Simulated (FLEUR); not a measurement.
# CoO (Fm-3m) in FLEUR: single point with LDA+U

Aim: the single point of CoO with LDA+U.

Program: FLEUR MaX-R8.1 (later development tree). These are calculated values, not measurements. Logs are shortened: lines on timing, memory, paths and dates and some standing lists are left out, and cuts for length are marked.

**1. Starting point**

Symmetry: Fm-3m, No. 225, cubic system. Conventional cell: a = 4.263 Å, b = 4.263 Å, c = 4.263 Å, α = 90.00°, β = 90.00°, γ = 90.00°. Co (site symmetry m-3m) has 6 O at 2.13 Å as nearest neighbours. Around O (site symmetry m-3m) lie 6 Co at 2.13 Å.

**2. Single point, LDA+U**

File inp.xml:

```xml
<?xml version="1.0" encoding="UTF-8" standalone="no"?>
<fleurInput fleurInputVersion="0.39">
   <comment>
      CoO                                                                                                 
   </comment>
   <calculationSetup>
      <cutoffs Kmax="4.64" Gmax="14.4" GmaxXC="14.4" numbands="0"/>
      <scfLoop itmax="100" minDistance="0.0002" maxIterBroyd="50" imix="Anderson" alpha="0.05" precondParam="0.0" spinf="2.0" sdNocoIR="T"/>
      <coreElectrons ctail="T" frcor="F" kcrel="0" coretail_lmax="0"/>
      <xcFunctional name="vwn" relativisticCorrections="F"/>
      <magnetism jspins="1"/>
      <soc l_soc="F" theta="0.0" phi="0.0" spav="F"/>
      <expertModes spex="0" secvar="F"/>
      <geometryOptimization l_f="F" forcealpha="1.0" forcemix="BFGS" epsdisp="0.00001" epsforce="0.00001"/>
      <ldaU l_linMix="F" mixParam="0.05" spinf="1.0"/>
   </calculationSetup>
   <cell>
      <bzIntegration valenceElectrons="23.0" mode="gauss" fermiSmearingEnergy="0.00183747">
         <kPointListSelection listName="default-1"/>
         <!-- k-points included here -->
         <xi:include xmlns:xi="http://www.w3.org/2001/XInclude" href="kpts.xml"> </xi:include>
      </bzIntegration>
      <!-- symmetry operations included here -->
      <xi:include xmlns:xi="http://www.w3.org/2001/XInclude" href="sym.xml"> </xi:include>
      <bulkLattice scale="1.0">
         <bravaisMatrix>
            <row-1>    0.0000000000000000     4.0279543715302664     4.0279543715302664</row-1>
            <row-2>    4.0279543715302664     0.0000000000000000     4.0279543715302664</row-2>
            <row-3>    4.0279543715302664     4.0279543715302664     0.0000000000000000</row-3>
         </bravaisMatrix>
      </bulkLattice>
   </cell>
   <atomSpecies>
      <species name="Cobalt (Co)" element="Co" atomicNumber="27">
         <mtSphere radius="2.11" gridPoints="697" logIncrement="0.017"/>
         <atomicCutoffs lmax="8" lnonsphr="8"/>
         <electronConfig flipSpins="F">
            <coreConfig>(1s1/2) (2s1/2) (2p1/2) (2p3/2)</coreConfig>
            <valenceConfig>(3s1/2) (3p1/2) (3p3/2) (4s1/2) (3d3/2) (3d5/2)</valenceConfig>
            <stateOccupation state="(3d3/2)" spinUp="1.400000" spinDown="1.400000"/>
            <stateOccupation state="(3d5/2)" spinUp="2.100000" spinDown="2.100000"/>
         </electronConfig>
         <energyParameters s="4" p="4" d="3" f="4"/>
         <ldaU l="2" U="5" J="0.0" l_amf="F"/>
         <lo type="SCLO" l="0" n="3" eDeriv="0"/>
         <lo type="SCLO" l="1" n="3" eDeriv="0"/>
         <lo type="SCLO" l="1" n="3" eDeriv="1"/>
         <lo type="SCLO" l="3" n="4" eDeriv="2"/>
      </species>
      <species name="Oxygen (O)" element="O" atomicNumber="8">
         <mtSphere radius="1.62" gridPoints="537" logIncrement="0.02"/>
         <atomicCutoffs lmax="8" lnonsphr="8"/>
         <electronConfig flipSpins="F">
            <coreConfig>(1s1/2)</coreConfig>
            <valenceConfig>(2s1/2) (2p1/2) (2p3/2)</valenceConfig>
            <stateOccupation state="(2p1/2)" spinUp="0.666667" spinDown="0.666667"/>
            <stateOccupation state="(2p3/2)" spinUp="1.333333" spinDown="1.333333"/>
         </electronConfig>
         <energyParameters s="2" p="2" d="3" f="4"/>
         <lo type="SCLO" l="0" n="2" eDeriv="2"/>
         <lo type="SCLO" l="1" n="2" eDeriv="2"/>
         <lo type="SCLO" l="2" n="3" eDeriv="2"/>
      </species>
   </atomSpecies>
   <atomGroups>
      <atomGroup species="Cobalt (Co)">
         <relPos label="                   1">.0000000000 .0000000000 .0000000000</relPos>
         <force calculate="T" relaxXYZ="TTT"/>
      </atomGroup>
      <atomGroup species="Oxygen (O)">
         <relPos label="                   2">1.000/2.000 1.000/2.000 1.000/2.000</relPos>
         <force calculate="T" relaxXYZ="TTT"/>
      </atomGroup>
   </atomGroups>
   <output dos="F" band="F" slice="F">
      <checks vchk="F" cdinf="F"/>
      <bandDOS minEnergy="-.5*Htr" maxEnergy="0.5*Htr" sigma="0.015" storeEVData="T"/>
      <vacuumDOS vacdos="F" integ="F" star="F" nstars="0" locx1="0.0" locy1="0.0" locx2="0.0" locy2="0.0" nstm="0" tworkf="0.0"/>
      <unfoldingBand unfoldBand="F" supercellX="1" supercellY="1" supercellZ="1"/>
      <plotting iplot="0" polar="F">
         <plot TwoD="T" vec1="  1.0  0.0  0.0" vec2="  0.0  1.0  0.0" vec3="  0.0  0.0  1.0" zero="  0.0  0.0  0.0" file="plot"/>
      </plotting>
      <chargeDensitySlicing numkpt="0" minEigenval="0.0" maxEigenval="0.0" nnne="0" pallst="F"/>
      <specialOutput eonly="F"/>
      <moessbauerParams electricFieldGradient="T" isomerShift="T" coreHyperfine="T" valenceHyperfine="T"/>
      <magneticCircularDichroism mcd="F" energyLo="-10.0" energyUp="0.0"/>
   </output>
  <!-- We include the file relax.xml here to enable relaxations (see documentation) -->
  <xi:include xmlns:xi="http://www.w3.org/2001/XInclude" href="relax.xml"> <xi:fallback/> </xi:include>
</fleurInput>
```

File crystal.txt:

```
CoO
&input cartesian=F /
0.0000000000  2.1315016600  2.1315016600
2.1315016600  0.0000000000  2.1315016600
2.1315016600  2.1315016600  0.0000000000
1.8897261246
1.0 1.0 1.0

2
27 0.0000000000  0.0000000000  0.0000000000
8 0.5000000000  0.5000000000  0.5000000000

&kpt div1=8 div2=8 div3=8 gamma=T /
```

Potentials or basis: all-electron, FLAPW.

Run with:

```
$ inpgen -f crystal.txt -profile fastHighL
$ # inp.xml edited to the form shown
$ fleur_MPI
```

Standard output:

```text
Welcome to FLEUR        (www.flapw.de)
      MaX-Release 8.1          (www.max-centre.eu)

 ========== k-point set info ==========
 Selected k-point list: default-1
 k-point list type: mesh
 8 x 8 x 8
 Number of k points: 29

 ------------Calculation Setup---------------------------
 Number of MPI-tasks      :            1
 Number of PE/node        :            1
 Number of OMP-threads    :            1
 Most efficient MPI parallelization for:
           1          29
 Additional eigenvalue parallelization possible
 Number of basis functions:          285
 Approximate size of matrices (H+S) per k-point:         0.001 GB
 --------------------------------------------------------
 no density matrix found ... skipping LDA+U
 Reset of history
 Iteration:     1   Distance:      43.98463253 me/bohr^3
 Iteration:     2   Distance:      47.86446352 me/bohr^3
 Iteration:     3   Distance:      44.92460908 me/bohr^3
 Iteration:     4   Distance:      16.21856260 me/bohr^3
 Iteration:     5   Distance:       8.49341334 me/bohr^3
 Iteration:     6   Distance:       5.45414708 me/bohr^3
 Iteration:     7   Distance:       0.85344188 me/bohr^3
 Iteration:     8   Distance:       0.70054142 me/bohr^3
 Iteration:     9   Distance:       0.08652810 me/bohr^3
 Iteration:    10   Distance:       0.08902157 me/bohr^3
 Iteration:    11   Distance:       0.00794292 me/bohr^3
 Iteration:    12   Distance:       0.00433197 me/bohr^3
 Iteration:    13   Distance:       0.00095505 me/bohr^3
 Iteration:    14   Distance:       0.00010398 me/bohr^3

 ********************************************************************
 Run finished successfully
 Stop message:
   all done
 ********************************************************************
```

out.xml (last iteration):

```text
<iteration numberForCurrentRun="   14" overallNumber="   14">
         <energyParameters units="Htr">
            <atomicEP atomType="1" spin="1" branch="4s" branchLowest="-3.12" branchHighest="2.28" value="0.1439969042"/>
            <atomicEP atomType="1" spin="1" branch="4p" branchLowest="-1.77" branchHighest="2.91" value="0.2784657769"/>
            <atomicEP atomType="1" spin="1" branch="3d" branchLowest="-9.99" branchHighest="0.43" value="0.2514239153"/>
            <atomicEP atomType="1" spin="1" branch="4f" branchLowest="-9.99" branchHighest="4.04" value="0.5934740165"/>
            <loAtomicEP atomType="1" spin="1" branch="3s" branchLowest="-32.34" branchHighest="-3.12" value="-3.1383353982"/>
            <loAtomicEP atomType="1" spin="1" branch="3p" branchLowest="-27.65" branchHighest="-1.77" value="-1.8063981994"/>
            <loAtomicEP atomType="1" spin="1" branch="3p" branchLowest="-27.65" branchHighest="-1.77" value="-1.8063981994"/>
            <loAtomicEP atomType="1" spin="1" branch="4f" branchLowest="-9.99" branchHighest="4.04" value="0.5934768961"/>
            <atomicEP atomType="2" spin="1" branch="2s" branchLowest="-18.19" branchHighest="0.33" value="-0.4016902318"/>
            <atomicEP atomType="2" spin="1" branch="2p" branchLowest="-9.99" branchHighest="0.82" value="0.0790302180"/>
            <atomicEP atomType="2" spin="1" branch="3d" branchLowest="-9.99" branchHighest="4.66" value="0.4192239800"/>
            <atomicEP atomType="2" spin="1" branch="4f" branchLowest="-9.99" branchHighest="8.06" value="0.5798533880"/>
            <loAtomicEP atomType="2" spin="1" branch="2s" branchLowest="-18.19" branchHighest="0.33" value="-0.4016902318"/>
            <loAtomicEP atomType="2" spin="1" branch="2p" branchLowest="-9.99" branchHighest="0.82" value="0.0787672280"/>
            <loAtomicEP atomType="2" spin="1" branch="3d" branchLowest="-9.99" branchHighest="4.66" value="0.4192245976"/>
         </energyParameters>
         <eigenvalues>
            <eigenvaluesAt spin="1" ikpt="1" k_x="0.00000000" k_y="0.00000000" k_z="0.00000000">
                      -3.1384532770       -1.8049896533       -1.8049896533       -1.8049896533       -0.4281726070
                       0.1871185939        0.1871185939        0.1871185939        0.1897346308        0.1897346308
                       0.1897346308        0.2856751450        0.2856751450        0.3527002374        0.9238646737
                       0.9883659541        0.9883659541        0.9883659541
            </eigenvaluesAt>
            <eigenvaluesAt spin="1" ikpt="2" k_x="0.00000000" k_y="0.00000000" k_z="0.12500000">
                      -3.1384315664       -1.8052259231       -1.8050210817       -1.8050210817       -0.4222682112
                       0.1394121176        0.1655716798        0.1655716798        0.2001625199        0.2001625199
                       0.2064907919        0.3037407300        0.3037407300        0.3870588055        0.8396037048
                       0.9623304113        0.9623304113        1.0113919309
            </eigenvaluesAt>
            <eigenvaluesAt spin="1" ikpt="3" k_x="0.00000000" k_y="0.00000000" k_z="0.25000000">
                      -3.1383786465       -1.8057917558       -1.8050967063       -1.8050967063       -0.4069906564
                       0.0756843916        0.1382965044        0.1382965044        0.2108393093        0.2108393093
                       0.2186154228        0.3378221849        0.3378221849        0.4473051706        0.7356381317
                       0.8915784330        0.8915784330        1.0323275952
            </eigenvaluesAt>
            <eigenvaluesAt spin="1" ikpt="4" k_x="0.00000000" k_y="0.00000000" k_z="0.37500000">
                      -3.1383259245       -1.8063584483       -1.8051732819       -1.8051732819       -0.3898735084
                       0.0251512983        0.1186328507        0.1186328507        0.2208297149        0.2208297149
                       0.2323554598        0.3666180057        0.3666180057        0.4885297697        0.6698802548
                       0.8302130864        0.8302130864        1.0596788711
            </eigenvaluesAt>
         </eigenvalues>
         <FermiEnergy value="0.3202669352" units="Htr"/>
         <valenceDensity>
            <mtCharges spin="1">
               <mtCharge atomType="1" total="15.3829214" s="2.1807293" p="6.1626295" d="7.0062350" f="0.0267558"/>
               <mtCharge atomType="2" total="5.1211713" s="1.5800000" p="3.5218678" d="0.0160974" f="0.0025367"/>
            </mtCharges>
            <spinDependentCharge spin="1" total="23.0000067" interstitial="2.4959140" mtSpheres="20.5040926"/>
            <totalCharge value="23.0000066510"/>
         </valenceDensity>
         <coreStates atomType="     1" atomicNumber=" 27" spin="1" kinEnergy="   1246.2952867836" eigValSum="   -786.1783188921" lostElectrons=" 0.000000">
            <state n="1" l="0" j="0.5" energy="-277.7776234638" weight="1.0000000000"/>
            <state n="2" l="0" j="0.5" energy="-32.3431190323" weight="1.0000000000"/>
            <state n="2" l="1" j="0.5" energy="-28.0185209811" weight="1.0000000000"/>
            <state n="2" l="1" j="1.5" energy="-27.4749479844" weight="2.0000000000"/>
         </coreStates>
         <coreStates atomType="     2" atomicNumber="  8" spin="1" kinEnergy="     57.6582855623" eigValSum="    -36.3879421030" lostElectrons=" 0.000000">
            <state n="1" l="0" j="0.5" energy="-18.1939710515" weight="1.0000000000"/>
         </coreStates>
         <allElectronCharges>
            <spinDependentCharge spin="1" total="35.0000067" interstitial="2.4959141" mtSpheres="32.5040925"/>
            <totalCharge value="35.0000066508"/>
         </allElectronCharges>
         <moessbauerParams unitsHFF="kG" unitsIS="e/bohr^3" unitsEFG="Htr/bohr^2">
            <coreIsomerShift atomType="1" isTotal="16980.64514">
               <shell n="1" l="0" isomerShift="15499.07687"/>
               <shell n="2" l="0" isomerShift="1472.76066"/>
               <shell n="2" l="1" isomerShift="8.80761"/>
            </coreIsomerShift>
            <coreIsomerShift atomType="2" isTotal="300.54478">
               <shell n="1" l="0" isomerShift="300.54478"/>
            </coreIsomerShift>
            <isomerShift atomType="1" nucleusRadius="0.0000919" averageDensity="17200.30125"/>
            <isomerShift atomType="2" nucleusRadius="0.0000595" averageDensity="315.62609"/>
            <electricFieldGradient atomType="1" VXX="0.00000" VYY="0.00000" VZZ="0.00000" asymParam="0.00000">
            </electricFieldGradient>
            <electricFieldGradient atomType="2" VXX="0.00000" VYY="0.00000" VZZ="0.00000" asymParam="0.00000">
            </electricFieldGradient>
         </moessbauerParams>
         <totalEnergy                                    value="    -1465.7852590126" units="Htr">
            <sumOfEigenvalues                            value="     -838.2399611505">
               <coreElectrons value="-822.5662609952"/>
               <valenceElectrons value="-15.6737001553"/>
            </sumOfEigenvalues>
            <densityCoulombPotentialIntegral value="-2236.6380852574"/>
            <densityEffectivePotentialIntegral value="-2323.1065555742"/>
            <chargeDenXCDenIntegral value="-65.3558297941"/>
            <FockExchangeEnergyValence value="0.0000000000"/>
            <FockExchangeEnergyCore value="0.0000000000"/>
            <atomTypeDependentContributions atomType="1">
               <electronNucleiInteractionDifferentMTs value="1662.8884422509"/>
               <MadelungTerm value="-13.6844607051"/>
            </atomTypeDependentContributions>
            <atomTypeDependentContributions atomType="2">
               <electronNucleiInteractionDifferentMTs value="87.6243301482"/>
               <MadelungTerm value="-3.2994032451"/>
            </atomTypeDependentContributions>
            <dftUCorrection value="-0.5196553359"/>
            <tkbTimesEntropy value="0.0000000000"/>
            <freeEnergy value="-1465.7852590126"/>
            <extrapolationTo0K value="-1465.7852590126"/>
         </totalEnergy>
         <ldaUDensityMatrix>
            <densityMatrixFor spin="1" atomType="1" uIndex="1" l="2" U="5.00000000" J="0.00000000">
               (+1.28963,+0.00000) (+0.00000,+0.00000) (+0.00000,+0.00000) (+0.00000,+0.00000) (-0.55808,+0.00000)
               (+0.00000,+0.00000) (+1.84771,+0.00000) (+0.00000,+0.00000) (+0.00000,+0.00000) (+0.00000,+0.00000)
               (+0.00000,+0.00000) (+0.00000,+0.00000) (+0.73155,+0.00000) (+0.00000,+0.00000) (+0.00000,+0.00000)
               (+0.00000,+0.00000) (+0.00000,+0.00000) (+0.00000,+0.00000) (+1.84771,+0.00000) (+0.00000,+0.00000)
               (-0.55808,+0.00000) (+0.00000,+0.00000) (+0.00000,+0.00000) (+0.00000,+0.00000) (+1.28963,+0.00000)
            </densityMatrixFor>
         </ldaUDensityMatrix>
         <ldaUDensityMatrixConvergence>
            <distance spin="1" distance="0.000003"/>
         </ldaUDensityMatrixConvergence>
         <densityConvergence units="me/bohr^3">
            <chargeDensity spin="1" distance="0.0001039780"/>
         </densityConvergence>
      </iteration>
```

Wall time 12 s (1 thread of Arm Neoverse V2, shared host); peak memory 0.1 GiB.

What came out:

```
Free energy                                           : -39886.0488 eV
Valence electrons inside the program's atomic spheres : Co 15.38; O 5.12 (radii Co 2.11, O 1.62 bohr)
```

Levels at points of the mesh, in eV from the Fermi level:
```csv
k point,band 8,band 9,band 10,band 11,band 12,band 13,band 14,band 15,band 16,band 17
"(0.00, 0.00, 0.00)",-3.62,-3.55,-3.55,-3.55,-0.94,-0.94,0.88,16.42,18.18,18.18
"(0.00, 0.00, 0.50)",-5.68,-2.59,-2.59,-2.20,1.57,1.57,4.82,9.05,13.24,13.24
"(0.00, 0.50, 0.50)",-4.79,-4.45,-2.48,-2.48,-0.50,-0.04,5.87,9.40,11.49,15.46
```

Eigenvalues of the final occupation matrices:
```tsv
site	spin	trace	eigenvalues
atom type 1	1	7.01	0.73 0.73 1.85 1.85 1.85
```

Core levels (eV from the Fermi level):
| atom | levels |
| --- | --- |
| 1 Co | 1s1/2 -7567.4, 2s1/2 -888.8, 2p1/2 -771.1, 2p3/2 -756.3 |
| 2 O | 1s1/2 -503.8 |

Caveat: with Gaussian smearing the program prints no entropy term, so the energy of a metal isn't a free energy; the run has no spin polarisation. Spin polarisation is off, so any magnetic state and its effect on volume and gap are missing.
